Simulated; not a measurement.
Write the native input for the program that does the following.

| Property | Result |
| --- | --- |
| Task | single point |
| Functional | PBEsol |
| Potentials or basis | all-electron LAPW, scalar-relativistic |
| Cutoff | 307 eV (chosen from the basis error) |
| Basis error allowed | 0.001 eV/atom |
| k mesh | 9 × 9 × 9 |
| Occupations | fermi-dirac, width 0.05 eV |
| Spin | collinear spin, ferromagnetic start |
| Starting moments | [0.0, 2.0] μB |

TaCo:

```
Ta Co
1.0
     3.06840    0.00000    0.00000
     0.00000    3.06840    0.00000
     0.00000    0.00000    3.06840
Ta Co
1 1
Direct
  0.01433 0.00425 0.00856
  0.50656 0.50169 0.48216
```

The cell comes from a database or a generator and needn't be the stable form of this composition.

The cell isn't the ideal one: atoms moved at random, drawn with an rms of 0.05 Å.

One way to write it, as run:

input.yaml

```yaml
crystal:
  lattice:
    - [3.068399, 0.0, 0.0]
    - [0.0, 3.068399, 0.0]
    - [0.0, 0.0, 3.068399]
  atoms:
    - { symbol: Ta, position: [0.014328, 0.004252, 0.00856] }
    - { symbol: Co, position: [0.506558, 0.501694, 0.482161], spin: 2.0 }
kpoints:
  mp_grid: { grid: [9, 9, 9] }
scf:
  occupations: { method: fermi_dirac, width: 0.05 }
hamiltonian:
  xc: pbesol
  pseudopotentials: { kind: all_electron, lapw: { basis_error: 0.001 } }
magnetization:
  spin_polarized: true
output:
  forces: true
  stress: true
  eigenvalues: true
  populations: true
```

Potentials or basis: all-electron LAPW, scalar-relativistic.

Command:

```sh
$ dft run input.yaml --threads 2 --pin off --max-ram 6144MiB --backend cpu --events-out ev --progress --plain --runs-dir out
```

It gave:

The pressure is -5.5 GPa, the largest force is 0.392 eV/Å and the band gap on the k mesh is none (metal or under the smearing width). The net moment is 1.70 μB per cell, the absolute moment is 1.72 μB per cell and the site moments are Ta +0.24; Co +1.41 μB.

Wall time 4.7 min on 2 threads of Intel(R) Xeon(R) Platinum 8488C (Sapphire Rapids), on a shared host, peak memory 1.8 GiB.
